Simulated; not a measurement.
# SiGeH₄ (singlet): inputs that go wrong at distance Ge2–H6 = 2.095 Å

1 input is run for SiGeH₄ (singlet) as typed; the log has to tell whether the result can be used and what must change.

Program: an electronic-structure code, Gaussian basis. Level of theory: the settings change from run to run. These are calculated values, not measurements.

**1. What is computed**

The geometry derives from a PBE0/def2-TZVP stationary point (not a proven minimum). One bond is set to the value named and the two fragments are kept rigid. No spin-orbit coupling is included. The filled d shell of Ge counts as core when cores are frozen.

6 atoms, charge 0, spin multiplicity 1.

Atoms are counted from 1 here; the program's logs count them from 0.

Bond lengths: Si1–Ge2 2.430 Å, Si1–H3 1.526 Å, Ge2–H4 1.541 Å, Ge2–H5 1.545 Å. Angles: Ge2–Si1–H3 88.8°, Si1–Ge2–H4 114.3°, Si1–Ge2–H5 109.5°, H4–Ge2–H5 107.4°.

**2. Attempt 1**

The input, in.yaml:

```yaml
crystal:
  periodic: [false, false, false]
  atoms:
    - {symbol: Si, position_ang: [0.003505, -0.095851, 1.770842]}
    - {symbol: Ge, position_ang: [0.004024, 0.010446, -0.656397]}
    - {symbol: H, position_ang: [0.006192, 1.429867, 1.805860]}
    - {symbol: H, position_ang: [-0.027327, -1.363827, -1.352211]}
    - {symbol: H, position_ang: [1.274012, 0.745059, -1.140916]}
    - {symbol: H, position_ang: [-1.640519, 1.106912, -1.350851]}
basis:
  gaussian: {orbitals: STO-3G}
correlation: {method: fic_mrcisd_q, electrons: all, active_space: {window: {electrons: 2, orbitals: 2}, states: [{multiplicity: 1, irrep: 12, weights: [1]}]}}
```

Launch:

```console
dft run in.yaml --threads 1 --pin off --events-out ev --progress --plain --max-ram 2393MiB
```

The log of the run:

```text
Functional definition: HF
  name "HF"
  cite "Fock, Z. Phys. 61, 126 (1930) doi:10.1007/BF01340294"
  parent pbe
  exchange = exact_x
  correlation = 0
454 factors; integrals over basis functions are off by at most 3.5e-8 eV
mean field evaluation 1: about -63660.8747 eV, gradient 1.1e1 eV
mean field evaluation 2: about -63660.8826 eV, gradient 1.0e1 eV
mean field evaluation 4: about -63661.6500 eV, gradient 6.8e-1 eV
mean field evaluation 8: about -63661.6541 eV, gradient 1.7e-6 eV
mean field -63661.65413466 eV, -2339.5226380297 hartree, gradient 8.9e-6 eV, S^2 0.000000; 0 other end points of the search recorded, 0 dependent functions left out; unrestricted orbitals would lower it
reference -63661.65413466 eV, -2339.5226380297 hartree; 25, 25 occupied and 6, 6 virtual orbitals, 454 factors
Error: the irrep 12 is not accepted for these orbitals, which take A, or 1 to 1
```

Run time: 0.24 s. Hardware: 1 thread of Arm Neoverse V1, shared host.

What is wrong: The run stopped with an error. The symmetry label isn't in the molecule's group. Fix: name an irrep that the log lists.

**3. Summary**

```
attempt                 level                ended                                             cause    time
      1  MRCISD+Q(2,2)/STO-3G  stopped by an error  the symmetry label isn't in the molecule's group  0.24 s
```

1 stopped by an error.
